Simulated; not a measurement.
**Li2S: single points about a listed cell**

A set of self-consistent runs on Li2S under moves of single atoms, further strains and shifts, distortions that keep the symmetry, to map its energy surface near the listed cell.

Program: an electronic-structure code. Level of theory: DFT PBE, scalar-relativistic, plane waves, PAW. These are calculated values, not measurements.

1 further run of the same task is left out (set aside as unsound or not needed).

**1. The structure to begin with**

It takes space group Fm-3m (No. 225, cubic). Conventional cell: a = 5.708 Å, b = 5.708 Å, c = 5.708 Å, α = 90.00°, β = 90.00°, γ = 90.00°. Around Li (site symmetry -43m) lie 4 S at 2.47 Å. S (site symmetry m-3m) has 8 Li at 2.47 Å as nearest neighbours.

Structure file:

```cif
data_structure
_symmetry_space_group_name_H-M 'Fm-3m'
_symmetry_Int_Tables_number 225
_cell_length_a 5.7080
_cell_length_b 5.7080
_cell_length_c 5.7080
_cell_angle_alpha 90.000
_cell_angle_beta 90.000
_cell_angle_gamma 90.000
_cell_volume 185.97
loop_
_atom_site_label
_atom_site_type_symbol
_atom_site_symmetry_multiplicity
_atom_site_Wyckoff_symbol
_atom_site_fract_x
_atom_site_fract_y
_atom_site_fract_z
_atom_site_occupancy
Li1 Li 8 c 0.25000 0.75000 0.75000 1
S1 S 4 a 0.00000 0.00000 0.00000 1
```

The structure comes from the Crystallography Open Database.

**2. A change within the space group**

The change: strain xx, yy, zz, yz, xz, xy = -3.5, -3.5, -3.5, +0.0, +0.0, +0.0 %.

File input.yaml:

```yaml
crystal:
  lattice:
    - [0.0, 2.75299694, 2.75299694]
    - [2.75299694, 0.0, 2.75299694]
    - [2.75299694, 2.75299694, 0.0]
  atoms:
    - { symbol: Li, position: [0.25, 0.25, 0.25] }
    - { symbol: Li, position: [0.75, 0.75, 0.75] }
    - { symbol: S, position: [0.0, 0.0, 0.0] }
basis:
  ecutwfc: 420
kpoints:
  mp_grid: { grid: [8, 8, 8] }
hamiltonian:
  xc: pbe
scf:
  occupations: { method: gaussian, width: 0.02 }
output:
  forces: true
  stress: true
  eigenvalues: true
  populations: true
```

Command:

```bash
$ dft run input.yaml --threads 1 --pin off --max-ram 1331MiB --backend cpu --events-out ev --progress --plain --runs-dir out
```

The program printed, shortened:

```text
Warning: RAYON_NUM_THREADS=1 ignored (pool sized by the plan → 1); use --threads N
[...]
Pseudopotentials: kind: paw
Pseudopotential: Li, paw, valence charge 3, recommended cutoff 420 eV (normal), Li.paw
Pseudopotential: S, paw, valence charge 6, recommended cutoff 420 eV (normal), S.paw
Functional definition: PBE
[...]
Crystal: 3 atoms, lattice volume = 41.730 Å³
Basis set: ecut = 420 eV, 869 PW (Γ), exchange–correlation on 54×54×54 points (8 copies of the dense FFT grid, shifted against one another)
Bands: 10, of which v1, the nominal top of the filled ones, is band 6 counted from 1 (5 counted from 0)
Symmetry: 48 space group operations
Space group: Fm-3m (ITA 225), of the structure as read, at distance tolerance 3.5e-5 Å
k-points: 29 of 512
[...]
SCF iter   1: F=—  HF=-1315.434769 eV  |F-HF|=—  |Δ(HF+E_count)|=         —  Δρ=3.08e-4  dr2=2.77e-5  ethr=1.77e-3  ⟨swp⟩=5.0  Hψ=1855  notcnv=0
[...]
SCF iter   6: F=-1315.434287 eV  HF=-1315.434287 eV  |F-HF|=6.58e-8  |Δ(HF+E_count)|=   1.86e-7  Δρ=1.17e-5  dr2=8.83e-8  ethr=8.33e-10  ⟨swp⟩=2.4  Hψ=997  notcnv=0
[...]
SCF converged after 6 iterations
Free energy (F): -1315.434287 eV
[...]
E sigma→0 (E₀):  -1315.434287 eV
Fermi energy:    4.758578 eV
[...]
--- Forces (eV/Å), atoms counted from 1 ---
  atom   1  Li     0.00000000    -0.00000000    -0.00000000
  atom   2  Li     0.00000000     0.00000000     0.00000000
  atom   3  S     -0.00000000     0.00000000     0.00000000
[...]
--- Stress (GPa, compression-positive) ---
        5.344254       0.000000      -0.000000
       -0.000000       5.344254      -0.000000
       -0.000000      -0.000000       5.344254
  P = ⅓ Tr σ = 5.3443 GPa (53.443 kbar)
--- Band table (eV; the first three rows and the last of 29) ---
  k-point 0: bands = ["-40.8802", "-40.8167", "-8.2089", "3.1051", "3.1051", "3.1051", "7.9209", "9.3528", "9.3528", "9.3528"]
[...]
--- Löwdin populations: 3 sites ---
  site symbol       q [e]
     0     Li      2.3491
     1     Li      2.3491
     2      S      7.1553
  spilling = 0.012202 (of n_electrons = 12.000000)
```

Run time: 2.5 s. Hardware: 1 thread of an x86-64 CPU, shared host; peak memory 0.31 GiB.

Per atom:

```tsv
atom	Löwdin electrons
Li1	2.35
Li2	2.35
S3	7.16
```

**3. Variant: ecutrho_ratio 12, dispersion d3bj**

input.yaml, as its differences from that of step 2:

```diff
@@ -11,2 +11,3 @@
   ecutwfc: 420
+  ecutrho_ratio: 12
 kpoints:
@@ -15,2 +16,3 @@
   xc: pbe
+  dispersion: d3bj
 scf:
@@ -19,4 +21,3 @@
   forces: true
+  eigenvalues: true
   stress: true
-  eigenvalues: true
-  populations: true
```

Command:

```bash
$ dft run input.yaml --threads 1 --pin off --max-ram 1331MiB --backend cpu --events-out ev --progress --plain --runs-dir out
```

The program printed, shortened:

```text
Warning: RAYON_NUM_THREADS=1 ignored (pool sized by the plan → 1); use --threads N
[...]
[... 4 set-up lines as earlier in the session ...]
[...]
Crystal: 3 atoms, lattice volume = 41.730 Å³
Basis set: ecut = 420 eV, 869 PW (Γ), exchange–correlation on 96×96×96 points (8 copies of the dense FFT grid, shifted against one another)
Bands: 10, of which v1, the nominal top of the filled ones, is band 6 counted from 1 (5 counted from 0)
[... 2 set-up lines as earlier in the session ...]
k-points: 29 of 512
[...]
SCF iter   1: F=—  HF=-1316.314640 eV  |F-HF|=—  |Δ(HF+E_count)|=         —  Δρ=3.11e-4  dr2=2.68e-5  ethr=1.77e-3  ⟨swp⟩=5.0  Hψ=1850  notcnv=0
[...]
SCF iter   6: F=-1316.314263 eV  HF=-1316.314263 eV  |F-HF|=6.37e-8  |Δ(HF+E_count)|=   1.80e-7  Δρ=1.15e-5  dr2=8.54e-8  ethr=8.33e-10  ⟨swp⟩=2.4  Hψ=997  notcnv=0
[...]
SCF converged after 6 iterations
Free energy (F): -1316.314263 eV
[...]
E sigma→0 (E₀):  -1316.314263 eV
Fermi energy:    4.758580 eV
[...]
--- Forces (eV/Å), atoms counted from 1 ---
  atom   1  Li    -0.00000000    -0.00000000    -0.00000000
  atom   2  Li    -0.00000000    -0.00000000    -0.00000000
  atom   3  S     -0.00000000     0.00000000     0.00000000
[...]
--- Stress (GPa, compression-positive) ---
        1.706218       0.000000      -0.000000
        0.000000       1.706218      -0.000000
        0.000000      -0.000000       1.706218
  P = ⅓ Tr σ = 1.7062 GPa (17.062 kbar)
--- Band table (eV; the first three rows and the last of 29) ---
  k-point 0: bands = ["-40.8802", "-40.8167", "-8.2088", "3.1051", "3.1051", "3.1051", "7.9209", "9.3528", "9.3528", "9.3528"]
[...]
```

Run time: 2.6 s. Hardware: 1 thread of an x86-64 CPU, shared host; peak memory 0.39 GiB.

```tsv
run	ending	energy change	pressure (GPa)	gap (eV)	force (eV/Å)	cycles	time
step 2	converged	0	5.3	3.31	0.00	6	2.5 s
variant	converged	-293.3 meV/atom (offset of the dispersion model)	1.7	3.31	0.00	6	2.6 s
```

Changing the numerical grids and dispersion term moves the energy by -293.3 meV/atom, and the pressure goes from 5.3 to 1.7 GPa.

**4. One atom moved**

What differs from the listed cell: atom 3 (S) moved by 0.04 Å.

File input.yaml:

```yaml
crystal:
  lattice:
    - [0.0, 2.854, 2.854]
    - [2.854, 0.0, 2.854]
    - [2.854, 2.854, 0.0]
  atoms:
    - { symbol: Li, position: [0.25, 0.25, 0.25] }
    - { symbol: Li, position: [0.75, 0.75, 0.75] }
    - { symbol: S, position: [0.007883672, -0.007883672, 0.007883672] }
basis:
  ecutwfc: 420
kpoints:
  mp_grid: { grid: [8, 8, 8] }
hamiltonian:
  xc: pbe
scf:
  occupations: { method: gaussian, width: 0.02 }
output:
  forces: true
  stress: true
  eigenvalues: true
```

Command:

```bash
$ dft run input.yaml --threads 1 --pin off --max-ram 1331MiB --backend cpu --events-out ev --progress --plain --runs-dir out
```

The program printed, shortened:

```text
Warning: RAYON_NUM_THREADS=1 ignored (pool sized by the plan → 1); use --threads N
[...]
[... 4 set-up lines as earlier in the session ...]
[...]
Crystal: 3 atoms, lattice volume = 46.493 Å³
Basis set: ecut = 420 eV, 893 PW (Γ), exchange–correlation on 54×54×54 points (8 copies of the dense FFT grid, shifted against one another)
Bands: 10, of which v1, the nominal top of the filled ones, is band 6 counted from 1 (5 counted from 0)
Symmetry: 8 space group operations
Space group: I4mm (ITA 107), of the structure as read, at distance tolerance 3.6e-5 Å
k-points: 59 of 512 (time reversal used)
[...]
SCF iter   1: F=—  HF=-1315.502983 eV  |F-HF|=—  |Δ(HF+E_count)|=         —  Δρ=3.64e-4  dr2=6.83e-5  ethr=1.77e-3  ⟨swp⟩=5.1  Hψ=3702  notcnv=0
[...]
SCF iter   7: F=-1315.502627 eV  HF=-1315.502627 eV  |F-HF|=8.26e-9  |Δ(HF+E_count)|=   4.72e-8  Δρ=3.86e-6  dr2=1.11e-8  ethr=8.33e-10  ⟨swp⟩=4.0  Hψ=1652  notcnv=0
[...]
SCF converged after 7 iterations
Free energy (F): -1315.502627 eV
[...]
E sigma→0 (E₀):  -1315.502627 eV
Fermi energy:    3.999874 eV
[...]
--- Forces (eV/Å), atoms counted from 1 ---
  atom   1  Li    -0.00000000     0.08095818     0.00000000
  atom   2  Li     0.00000000     0.08095818    -0.00000000
  atom   3  S     -0.00000000    -0.16192032     0.00000000
[...]
--- Stress (GPa, compression-positive) ---
        0.000807      -0.000000       0.000000
       -0.000000      -0.031376       0.000000
        0.000000       0.000000       0.000807
  P = ⅓ Tr σ = -0.0099 GPa (-0.099 kbar)
--- Band table (eV; the first three rows and the last of 59) ---
  k-point 0: bands = ["-41.8653", "-41.8235", "-8.7076", "2.2990", "2.2990", "2.3048", "6.5406", "8.5222", "8.5250", "8.5250"]
[...]
```

It took 5.1 s on 1 thread of an x86-64 CPU, shared host; peak memory 0.35 GiB.

**5. Changing settings: starting moments, spin_polarized true**

File input.yaml:

```yaml
crystal:
  lattice:
    - [0.0, 2.854, 2.854]
    - [2.854, 0.0, 2.854]
    - [2.854, 2.854, 0.0]
  atoms:
    - { symbol: Li, position: [0.25, 0.25, 0.25], spin: -1.0 }
    - { symbol: Li, position: [0.75, 0.75, 0.75], spin: -1.0 }
    - { symbol: S, position: [0.007883672, -0.007883672, 0.007883672], spin: 4.0 }
basis:
  ecutwfc: 420
kpoints:
  mp_grid: { grid: [8, 8, 8] }
hamiltonian:
  xc: pbe
scf:
  occupations: { method: gaussian, width: 0.02 }
output:
  forces: true
  eigenvalues: true
  stress: true
magnetization:
  spin_polarized: true
```

Command:

```bash
$ dft run input.yaml --threads 1 --pin off --max-ram 1331MiB --backend cpu --events-out ev --progress --plain --runs-dir out
```

The program printed, shortened:

```text
Warning: RAYON_NUM_THREADS=1 ignored (pool sized by the plan → 1); use --threads N
[...]
[... 4 set-up lines as earlier in the session ...]
[...]
Crystal: 3 atoms, lattice volume = 46.493 Å³
Basis set: ecut = 420 eV, 893 PW (Γ), exchange–correlation on 54×54×54 points (8 copies of the dense FFT grid, shifted against one another)
Bands: 13, of which v1, the nominal top of the filled ones, is band 6 counted from 1 (5 counted from 0)
[... 2 set-up lines as earlier in the session ...]
Magnetic group: BNS 107.227 (UNI 887), of the structure as read, at distance tolerance 3.6e-5 Å
k-points: 59 of 512 (time reversal used)
[...]
Starting moments: Σ|m| = 6 μB on 3 of 3 sites
[...]
WARN: the starting moments were not kept: the SCF closed with an absolute magnetisation of 3.0e-6 μB, where they sum to 6 μB in size (3 sites). That is at most 0.1 of that sum. Measured as dr2_m measures the in/out step, that magnetisation stands 1.2e-12 eV from none, at or under the [...]
SCF converged after 13 iterations
Magnetization: 0.0000 μB (6.0000 up, 6.0000 down)
Absolute magnetization: 0.0000 μB (∫|ρ↑−ρ↓|, with the PAW one-centre terms)
Spin contamination: 0.0000 ħ² per cell (⟨S²⟩ above its minimum at these occupations)
Per-site moments (μB) at R_I (Å): [(2.149720229099236e-7, 1.008946836331256), (2.1497202296127702e-7, 1.0089468363312561), (-7.520950252483627e-7, 1.008946836331256)]
Free energy (F): -1315.502627 eV
[...]
E sigma→0 (E₀):  -1315.502627 eV
Fermi energy:    3.999911 eV
[...]
--- Forces (eV/Å), atoms counted from 1 ---
  atom   1  Li    -0.00000000     0.08095879     0.00000000
  atom   2  Li     0.00000000     0.08095879    -0.00000000
  atom   3  S     -0.00000000    -0.16191921     0.00000000
[...]
--- Stress (GPa, compression-positive) ---
        0.000858      -0.000000       0.000000
       -0.000000      -0.031322       0.000000
        0.000000       0.000000       0.000858
  P = ⅓ Tr σ = -0.0099 GPa (-0.099 kbar)
--- Band table (eV; the first three rows and the last of 118) ---
  k-point 0 ↑: bands = ["-41.8653", "-41.8235", "-8.7075", "2.2991", "2.2991", "2.3048", "6.5407", "8.5222", "8.5250", "8.5250", "13.3822", "13.3959", "14.7072"]
[...]
```

It took 20 s on 1 thread of an x86-64 CPU, shared host; peak memory 0.39 GiB.

```tsv
run	ending	energy change	pressure (GPa)	gap (eV)	force (eV/Å)	cycles	time
step 4	converged	0	0.0	3.39	0.16	7	5.1 s
variant	converged	0.0 meV/atom	0.0	3.39	0.16	13	20 s
```

With the changed spin polarisation the energy stays within 0.5 meV/atom: no moment survives, so both runs end on the same non-magnetic state.

**6. A distortion that keeps the symmetry**

What differs from the listed cell: strain xx, yy, zz, yz, xz, xy = -2.0, -2.0, -2.0, +0.0, +0.0, +0.0 %.

File input.yaml:

```yaml
crystal:
  lattice:
    - [0.0, 2.79614942, 2.79614942]
    - [2.79614942, 0.0, 2.79614942]
    - [2.79614942, 2.79614942, 0.0]
  atoms:
    - { symbol: Li, position: [0.25, 0.25, 0.25] }
    - { symbol: Li, position: [0.75, 0.75, 0.75] }
    - { symbol: S, position: [0.0, 0.0, 0.0] }
basis:
  ecutwfc: 420
kpoints:
  mp_grid: { grid: [8, 8, 8] }
hamiltonian:
  xc: pbe
scf:
  occupations: { method: gaussian, width: 0.02 }
output:
  forces: true
  stress: true
  eigenvalues: true
  populations: true
```

Command:

```bash
$ dft run input.yaml --threads 1 --pin off --max-ram 1331MiB --backend cpu --events-out ev --progress --plain --runs-dir out
```

The program printed, shortened:

```text
Warning: RAYON_NUM_THREADS=1 ignored (pool sized by the plan → 1); use --threads N
[...]
[... 4 set-up lines as earlier in the session ...]
[...]
Crystal: 3 atoms, lattice volume = 43.723 Å³
Basis set: ecut = 420 eV, 869 PW (Γ), exchange–correlation on 54×54×54 points (8 copies of the dense FFT grid, shifted against one another)
Bands: 10, of which v1, the nominal top of the filled ones, is band 6 counted from 1 (5 counted from 0)
[... 2 set-up lines as earlier in the session ...]
k-points: 29 of 512
[...]
SCF iter   1: F=—  HF=-1315.484521 eV  |F-HF|=—  |Δ(HF+E_count)|=         —  Δρ=3.14e-4  dr2=3.75e-5  ethr=1.77e-3  ⟨swp⟩=5.1  Hψ=1834  notcnv=0
[...]
SCF iter   6: F=-1315.484077 eV  HF=-1315.484077 eV  |F-HF|=6.43e-8  |Δ(HF+E_count)|=   1.78e-7  Δρ=1.11e-5  dr2=8.59e-8  ethr=8.33e-10  ⟨swp⟩=2.3  Hψ=998  notcnv=0
[...]
SCF converged after 6 iterations
Free energy (F): -1315.484077 eV
[...]
E sigma→0 (E₀):  -1315.484077 eV
Fermi energy:    4.420889 eV
[...]
--- Forces (eV/Å), atoms counted from 1 ---
  atom   1  Li    -0.00000000     0.00000000     0.00000000
  atom   2  Li    -0.00000000    -0.00000000     0.00000000
  atom   3  S     -0.00000000     0.00000000     0.00000000
[...]
--- Stress (GPa, compression-positive) ---
        2.752038       0.000000       0.000000
       -0.000000       2.752038      -0.000000
        0.000000       0.000000       2.752038
  P = ⅓ Tr σ = 2.7520 GPa (27.520 kbar)
--- Band table (eV; the first three rows and the last of 29) ---
  k-point 0: bands = ["-41.3116", "-41.2585", "-8.4321", "2.7459", "2.7459", "2.7459", "7.3060", "8.9854", "8.9854", "8.9854"]
[...]
--- Löwdin populations: 3 sites ---
  site symbol       q [e]
     0     Li      2.3521
     1     Li      2.3521
     2      S      7.1509
  spilling = 0.012083 (of n_electrons = 12.000000)
```

It took 1.9 s on 1 thread of an x86-64 CPU, shared host; peak memory 0.31 GiB.

Per atom:

```tsv
atom	Löwdin electrons
Li1	2.35
Li2	2.35
S3	7.15
```

**7. A distortion that keeps the symmetry**

The change: strain xx, yy, zz, yz, xz, xy = -0.6, -0.6, -0.6, +0.0, +0.0, +0.0 %.

input.yaml, as its differences from that of step 6:

```diff
@@ -2,5 +2,5 @@
   lattice:
-    - [0.0, 2.79614942, 2.79614942]
-    - [2.79614942, 0.0, 2.79614942]
-    - [2.79614942, 2.79614942, 0.0]
+    - [0.0, 2.83550608, 2.83550608]
+    - [2.83550608, 0.0, 2.83550608]
+    - [2.83550608, 2.83550608, 0.0]
   atoms:
@@ -21,2 +21 @@
   eigenvalues: true
-  populations: true
```

Command:

```bash
$ dft run input.yaml --threads 1 --pin off --max-ram 1331MiB --backend cpu --events-out ev --progress --plain --runs-dir out
```

The program printed, shortened:

```text
Warning: RAYON_NUM_THREADS=1 ignored (pool sized by the plan → 1); use --threads N
[...]
[... 4 set-up lines as earlier in the session ...]
[...]
Crystal: 3 atoms, lattice volume = 45.595 Å³
Basis set: ecut = 420 eV, 893 PW (Γ), exchange–correlation on 54×54×54 points (8 copies of the dense FFT grid, shifted against one another)
Bands: 10, of which v1, the nominal top of the filled ones, is band 6 counted from 1 (5 counted from 0)
[... 1 set-up line as earlier in the session ...]
Space group: Fm-3m (ITA 225), of the structure as read, at distance tolerance 3.6e-5 Å
k-points: 29 of 512
[...]
SCF iter   1: F=—  HF=-1315.504676 eV  |F-HF|=—  |Δ(HF+E_count)|=         —  Δρ=3.41e-4  dr2=5.62e-5  ethr=1.77e-3  ⟨swp⟩=5.1  Hψ=1820  notcnv=0
[...]
SCF iter   6: F=-1315.504282 eV  HF=-1315.504283 eV  |F-HF|=6.19e-8  |Δ(HF+E_count)|=   1.89e-7  Δρ=1.06e-5  dr2=8.24e-8  ethr=8.33e-10  ⟨swp⟩=2.2  Hψ=1000  notcnv=0
[...]
SCF converged after 6 iterations
Free energy (F): -1315.504282 eV
[...]
E sigma→0 (E₀):  -1315.504282 eV
Fermi energy:    4.130737 eV
[...]
--- Forces (eV/Å), atoms counted from 1 ---
  atom   1  Li     0.00000000     0.00000000     0.00000000
  atom   2  Li    -0.00000000     0.00000000    -0.00000000
  atom   3  S     -0.00000000     0.00000000     0.00000000
[...]
--- Stress (GPa, compression-positive) ---
        0.771009       0.000000       0.000000
       -0.000000       0.771009       0.000000
        0.000000       0.000000       0.771009
  P = ⅓ Tr σ = 0.7710 GPa (7.710 kbar)
--- Band table (eV; the first three rows and the last of 29) ---
  k-point 0: bands = ["-41.6915", "-41.6464", "-8.6224", "2.4398", "2.4398", "2.4398", "6.7790", "8.6652", "8.6652", "8.6652"]
[...]
```

It took 1.9 s on 1 thread of an x86-64 CPU, shared host; peak memory 0.31 GiB.

(Continued in part 2 of 2.)
